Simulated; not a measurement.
**The series with 81 electrons, Tl to Am¹⁴⁺**

Aim: how levels and radii change as the nucleus grows at a fixed number of electrons, all in [Hg] 6p1.

The numbers are computed with a radial shooting solver on a logarithmic mesh, Libxc functionals (Dirac Kohn-Sham, BLYP, spin-unpolarised, spherical densities, point nucleus; open shells fill j = l - 1/2 first), except any that are marked as measured or tabulated.

## (1) The atom as given

```
electrons     : 81
ions          : Tl, Pb⁺, Bi²⁺, Po³⁺, At⁴⁺, Rn⁵⁺, Fr⁶⁺, Ra⁷⁺, Ac⁸⁺, Th⁹⁺, Pa¹⁰⁺, U¹¹⁺, Np¹²⁺, Pu¹³⁺, Am¹⁴⁺
configuration : [Hg] 6p1
```

In the logs a row gives level, spin channel, occupation and eigenvalue; Etot, Ekin, Encl (electron-nucleus), Eh (Hartree) and Exc are energies, all in hartree; err is the last residual, it the number of iterations.

## (2) Tl

Settings of this run:

```text
Z 81
configuration [Hg] 6p1
relativity Dirac
functional b88,lyp
spin unpolarised
j_filling energy
nucleus point
c 137.035999084
```

The run is started by

```
> python run_ks.py task.json out
```

This one command runs every case of the session in turn.

Standard output:

```text
1s1/2   1   2.0000       -3141.98369137
2s1/2   1   2.0000        -558.92210651
2p1/2   1   2.0000        -536.44269487
2p3/2   1   4.0000        -460.49686277
3s1/2   1   2.0000        -133.36468192
3p1/2   1   2.0000        -123.24607500
3p3/2   1   4.0000        -106.36238324
3d3/2   1   4.0000         -89.69832948
3d5/2   1   6.0000         -86.09340029
4s1/2   1   2.0000         -29.73409540
4p1/2   1   2.0000         -25.37846294
4p3/2   1   4.0000         -21.27226341
4d3/2   1   4.0000         -14.17373328
4d5/2   1   6.0000         -13.40799050
4f5/2   1   6.0000          -4.24373619
4f7/2   1   8.0000          -4.07471600
5s1/2   1   2.0000          -4.77633676
5p1/2   1   2.0000          -3.31424512
5p3/2   1   4.0000          -2.56849057
5d3/2   1   4.0000          -0.59005703
5d5/2   1   6.0000          -0.50944561
6s1/2   1   2.0000          -0.33279101
6p1/2   1   1.0000          -0.10342983
6p3/2   1   0.0000          -0.06749416
Etot -20289.95233921348
Ekin 23522.97179754651
Encl -51283.1141065554
Eh 7853.206568648109
Exc -383.01659885270226
err 9.808892247773554e-09
it 15
```

The top filled level is 6p1/2, -2.814 eV.

Radial moments (bohr):

```
level  occupation  energy (eV)     <r>  outermost maximum (interpolated)  90 % within  nodes
4f7/2           8      -110.88  0.4711                             0.360        0.751      0
5p1/2           2      -90.185  0.9413                             0.850         1.36      3
5p3/2           4      -69.892   1.036                             0.928         1.50      3
5d3/2           4      -16.056   1.362                              1.10         2.09      2
5d5/2           6      -13.863   1.421                              1.13         2.19      2
6s1/2           2       -9.056   2.501                              2.08         3.73      5
6p1/2           1       -2.814   3.485                              2.65         5.46      4
6p3/2           0       -1.837   4.155                              3.11         6.57      4
```

The radial density on a logarithmic grid:

```
r (bohr)  4πr²ρ (e/bohr)
0.000855           9.618
 0.00138           19.14
 0.00223           36.11
 0.00358           62.09
 0.00579           94.30
 0.00935           116.9
  0.0151           112.7
  0.0244           106.3
  0.0395           140.7
  0.0638           140.6
   0.102           123.9
   0.165           131.7
   0.267           80.41
   0.432           83.55
   0.698           29.87
    1.13           17.70
    1.82           5.602
    2.92           1.403
    4.72          0.2158
    7.63         0.01521
```

## (3) Pb⁺

Input: that of step 2 with these lines changed.

```diff
@@ -1,3 +1,3 @@
-Z 81
-configuration [Hg] 6p1
+Z 82
+configuration [Hg] 6p1 7s0 5f0
 relativity Dirac
```

Standard output:

```text
1s1/2   1   2.0000       -3233.81832953
2s1/2   1   2.0000        -578.10387933
2p1/2   1   2.0000        -555.12687305
2p3/2   1   4.0000        -474.62499940
3s1/2   1   2.0000        -138.94293006
3p1/2   1   2.0000        -128.58831334
3p3/2   1   4.0000        -110.62728786
3d3/2   1   4.0000         -93.63228460
3d5/2   1   6.0000         -89.81095460
4s1/2   1   2.0000         -31.64435116
4p1/2   1   2.0000         -27.16589689
4p3/2   1   4.0000         -22.76799354
4d3/2   1   4.0000         -15.48103023
4d5/2   1   6.0000         -14.66058764
4f5/2   1   6.0000          -5.22667809
4f7/2   1   8.0000          -5.04177347
5s1/2   1   2.0000          -5.54115089
5p1/2   1   2.0000          -4.01291674
5p3/2   1   4.0000          -3.18909024
5d3/2   1   4.0000          -1.08977440
5d5/2   1   6.0000          -0.99456919
6s1/2   1   2.0000          -0.69029962
6p1/2   1   1.0000          -0.40159524
6p3/2   1   0.0000          -0.33564620
7s1/2   1   0.0000          -0.15997191
5f5/2   1   0.0000          -0.03971608
5f7/2   1   0.0000          -0.03971377
Etot -20929.452758176736
Ekin 24373.59679136057
Encl -52963.18275994966
Eh 8051.273820183509
Exc -391.1406097711558
err 3.798785535923213e-09
it 15
```

Wall time 0.19 s (1 thread of Arm Neoverse V2, shared host); peak memory 0.23 GiB.

6p1/2 is the highest filled level (-10.928 eV).

## (4) Bi²⁺

Input: that of step 3 with these lines changed.

```diff
@@ -1,2 +1,2 @@
-Z 82
+Z 83
 configuration [Hg] 6p1 7s0 5f0
```

Standard output:

```text
1s1/2   1   2.0000       -3327.56910673
2s1/2   1   2.0000        -597.83579339
2p1/2   1   2.0000        -574.35085614
2p3/2   1   4.0000        -489.06132503
3s1/2   1   2.0000        -144.75127513
3p1/2   1   2.0000        -134.15670141
3p3/2   1   4.0000        -115.06039072
3d3/2   1   4.0000         -97.73206683
3d5/2   1   6.0000         -93.68455682
4s1/2   1   2.0000         -33.69009888
4p1/2   1   2.0000         -29.08675301
4p3/2   1   4.0000         -24.37929850
4d3/2   1   4.0000         -16.90224206
4d5/2   1   6.0000         -16.02402065
4f5/2   1   6.0000          -6.31985042
4f7/2   1   8.0000          -6.11805279
5s1/2   1   2.0000          -6.40097077
5p1/2   1   2.0000          -4.80480861
5p3/2   1   4.0000          -3.89587691
5d3/2   1   4.0000          -1.67349769
5d5/2   1   6.0000          -1.56241585
6s1/2   1   2.0000          -1.11198799
6p1/2   1   1.0000          -0.76804992
6p3/2   1   0.0000          -0.67061027
7s1/2   1   0.0000          -0.36563232
5f5/2   1   0.0000          -0.17727991
5f7/2   1   0.0000          -0.17699999
Etot -21581.776254156044
Ekin 25249.575856534633
Encl -54678.412408869975
Eh 8246.3272071444
Exc -399.26690896510144
err 1.920673111921326e-09
it 15
```

Run time: 0.2 s. Hardware: 1 thread of Arm Neoverse V2, shared host; peak memory 0.23 GiB.

6p1/2 is the highest filled level (-20.900 eV).

## (5) Po³⁺

Input: that of step 4 with these lines changed.

```diff
@@ -1,2 +1,2 @@
-Z 83
+Z 84
 configuration [Hg] 6p1 7s0 5f0
```

Standard output:

```text
1s1/2   1   2.0000       -3423.25912783
2s1/2   1   2.0000        -618.11448607
2p1/2   1   2.0000        -594.11087771
2p3/2   1   4.0000        -503.79129598
3s1/2   1   2.0000        -150.77767073
3p1/2   1   2.0000        -139.93908290
3p3/2   1   4.0000        -119.64670389
3d3/2   1   4.0000        -101.98272701
3d5/2   1   6.0000         -97.69894038
4s1/2   1   2.0000         -35.85687356
4p1/2   1   2.0000         -31.12653768
4p3/2   1   4.0000         -26.09073793
4d3/2   1   4.0000         -18.42197719
4d5/2   1   6.0000         -17.48277512
4f5/2   1   6.0000          -7.50777688
4f7/2   1   8.0000          -7.28803300
5s1/2   1   2.0000          -7.34057045
5p1/2   1   2.0000          -5.67479868
5p3/2   1   4.0000          -4.67340617
5d3/2   1   4.0000          -2.32654451
5d5/2   1   6.0000          -2.19830098
6s1/2   1   2.0000          -1.58653738
6p1/2   1   1.0000          -1.18947275
6p3/2   1   0.0000          -1.05785986
7s1/2   1   0.0000          -0.61571391
5f5/2   1   0.0000          -0.43941488
5f7/2   1   0.0000          -0.43718237
Etot -22247.05094262849
Ekin 26151.78269081905
Encl -56431.00363193513
Eh 8439.582475850051
Exc -407.412477362464
err 1.3960701126533664e-08
it 14
```

Wall time 0.19 s (1 thread of Arm Neoverse V2, shared host); peak memory 0.23 GiB.

The top filled level is 6p1/2, -32.367 eV.

## (6) At⁴⁺

Input: that of step 5 with these lines changed.

```diff
@@ -1,2 +1,2 @@
-Z 84
+Z 85
 configuration [Hg] 6p1 7s0 5f0
```

Standard output:

```text
1s1/2   1   2.0000       -3520.92094277
2s1/2   1   2.0000        -638.94479488
2p1/2   1   2.0000        -614.41134220
2p3/2   1   4.0000        -518.80798885
3s1/2   1   2.0000        -157.01791190
3p1/2   1   2.0000        -145.93113183
3p3/2   1   4.0000        -124.37892918
3d3/2   1   4.0000        -106.37699291
3d5/2   1   6.0000        -101.84651147
4s1/2   1   2.0000         -38.13801081
4p1/2   1   2.0000         -33.27855434
4p3/2   1   4.0000         -27.89462776
4d3/2   1   4.0000         -20.03259863
4d5/2   1   6.0000         -19.02909099
4f5/2   1   6.0000          -8.78274233
4f7/2   1   8.0000          -8.54395513
5s1/2   1   2.0000          -8.35267693
5p1/2   1   2.0000          -6.61572618
5p3/2   1   4.0000          -5.51421377
5d3/2   1   4.0000          -3.04192691
5d5/2   1   6.0000          -2.89520564
6s1/2   1   2.0000          -2.10893386
6p1/2   1   1.0000          -1.65998956
6p3/2   1   0.0000          -1.49113882
7s1/2   1   0.0000          -0.90428051
5f5/2   1   0.0000          -0.81998666
5f7/2   1   0.0000          -0.81378840
Etot -22925.422587944973
Ekin 27081.16110684721
Encl -58222.6372581804
Eh 8631.641027162363
Exc -415.58746377414496
err 1.0443305606681433e-08
it 14
```

Run time: 0.18 s. Hardware: 1 thread of Arm Neoverse V2, shared host; peak memory 0.23 GiB.

6p1/2 is the highest filled level (-45.171 eV).

## (7) Rn⁵⁺

Input: that of step 6 with these lines changed.

```diff
@@ -1,2 +1,2 @@
-Z 85
+Z 86
 configuration [Hg] 6p1 7s0 5f0
```

Standard output:

```text
1s1/2   1   2.0000       -3620.59174740
2s1/2   1   2.0000        -660.33489493
2p1/2   1   2.0000        -635.25995940
2p3/2   1   4.0000        -534.10719901
3s1/2   1   2.0000        -163.47071976
3p1/2   1   2.0000        -152.13143790
3p3/2   1   4.0000        -129.25253221
3d3/2   1   4.0000        -110.91034912
3d5/2   1   6.0000        -106.12242806
4s1/2   1   2.0000         -40.52970498
4p1/2   1   2.0000         -35.53896127
4p3/2   1   4.0000         -29.78609276
4d3/2   1   4.0000         -21.72927570
4d5/2   1   6.0000         -20.65801343
4f5/2   1   6.0000         -10.13983572
4f7/2   1   8.0000          -9.88086433
5s1/2   1   2.0000          -9.43292220
5p1/2   1   2.0000          -7.62331833
5p3/2   1   4.0000          -6.41370421
5d3/2   1   4.0000          -3.81533975
5d5/2   1   6.0000          -3.64878217
6s1/2   1   2.0000          -2.67623336
6p1/2   1   1.0000          -2.17619456
6p3/2   1   0.0000          -1.96679467
7s1/2   1   0.0000          -1.22800099
5f5/2   1   0.0000          -1.29605801
5f7/2   1   0.0000          -1.28480389
Etot -23617.050579340514
Ekin 28038.72597200038
Encl -60054.86408355504
Eh 8822.886974066507
Exc -423.79944185235945
err 9.732052012909304e-09
it 14
```

Run time: 0.19 s. Hardware: 1 thread of Arm Neoverse V2, shared host; peak memory 0.23 GiB.

Highest occupied level: 6p1/2 at -59.217 eV.

## (8) Fr⁶⁺

Input: that of step 7 with these lines changed.

```diff
@@ -1,2 +1,2 @@
-Z 86
+Z 87
 configuration [Hg] 6p1 7s0 5f0
```

Standard output:

```text
1s1/2   1   2.0000       -3722.31219571
2s1/2   1   2.0000        -682.29502488
2p1/2   1   2.0000        -656.66646860
2p3/2   1   4.0000        -549.68612435
3s1/2   1   2.0000        -170.13642473
3p1/2   1   2.0000        -158.54018976
3p3/2   1   4.0000        -134.26441451
3d3/2   1   4.0000        -115.57971133
3d5/2   1   6.0000        -110.52327386
4s1/2   1   2.0000         -43.02967485
4p1/2   1   2.0000         -37.90543683
4p3/2   1   4.0000         -31.76172756
4d3/2   1   4.0000         -23.50864452
4d5/2   1   6.0000         -22.36605286
4f5/2   1   6.0000         -11.57560725
4f7/2   1   8.0000         -11.29526669
5s1/2   1   2.0000         -10.57846250
5p1/2   1   2.0000          -8.69480595
5p3/2   1   4.0000          -7.36875705
5d3/2   1   4.0000          -4.64384036
5d5/2   1   6.0000          -4.45603942
6s1/2   1   2.0000          -3.28651162
6p1/2   1   1.0000          -2.73587490
6p3/2   1   0.0000          -2.48239737
7s1/2   1   0.0000          -1.58473873
5f5/2   1   0.0000          -1.85023292
5f7/2   1   0.0000          -1.83330965
Etot -24322.106511296326
Ekin 29025.567013056047
Encl -61929.21208242123
Eh 9013.593207735063
Exc -432.05464966620275
err 7.317449720548564e-09
it 14
```

It took 0.18 s on 1 thread of Arm Neoverse V2, shared host; peak memory 0.23 GiB.

6p1/2 is the highest filled level (-74.447 eV).

## (9) Ra⁷⁺

Input: that of step 8 with these lines changed.

```diff
@@ -1,2 +1,2 @@
-Z 87
+Z 88
 configuration [Hg] 6p1 7s0 5f0
```

Standard output:

```text
1s1/2   1   2.0000       -3826.12597931
2s1/2   1   2.0000        -704.83696981
2p1/2   1   2.0000        -678.64211939
2p3/2   1   4.0000        -565.54280197
3s1/2   1   2.0000        -177.01640882
3p1/2   1   2.0000        -165.15861697
3p3/2   1   4.0000        -139.41234383
3d3/2   1   4.0000        -120.38285776
3d5/2   1   6.0000        -115.04648947
4s1/2   1   2.0000         -45.63659116
4p1/2   1   2.0000         -40.37660672
4p3/2   1   4.0000         -33.81901964
4d3/2   1   4.0000         -25.36823082
4d5/2   1   6.0000         -24.15060742
4f5/2   1   6.0000         -13.08748991
4f7/2   1   8.0000         -12.78455065
5s1/2   1   2.0000         -11.78738113
5p1/2   1   2.0000          -9.82832757
5p3/2   1   4.0000          -8.37712852
5d3/2   1   4.0000          -5.52529407
5d5/2   1   6.0000          -5.31479064
6s1/2   1   2.0000          -3.93844162
6p1/2   1   1.0000          -3.33750393
6p3/2   1   0.0000          -3.03620581
7s1/2   1   0.0000          -1.97302043
5f5/2   1   0.0000          -2.47211447
5f7/2   1   0.0000          -2.44903974
Etot -25040.773675450946
Ekin 30042.85415096398
Encl -63847.23582983661
Eh 9203.966560043249
Exc -440.35855662157087
err 6.39493446473045e-09
it 14
```

Wall time 0.18 s (1 thread of Arm Neoverse V2, shared host); peak memory 0.23 GiB.

6p1/2 is the highest filled level (-90.818 eV).

[end of part 1 of 2]
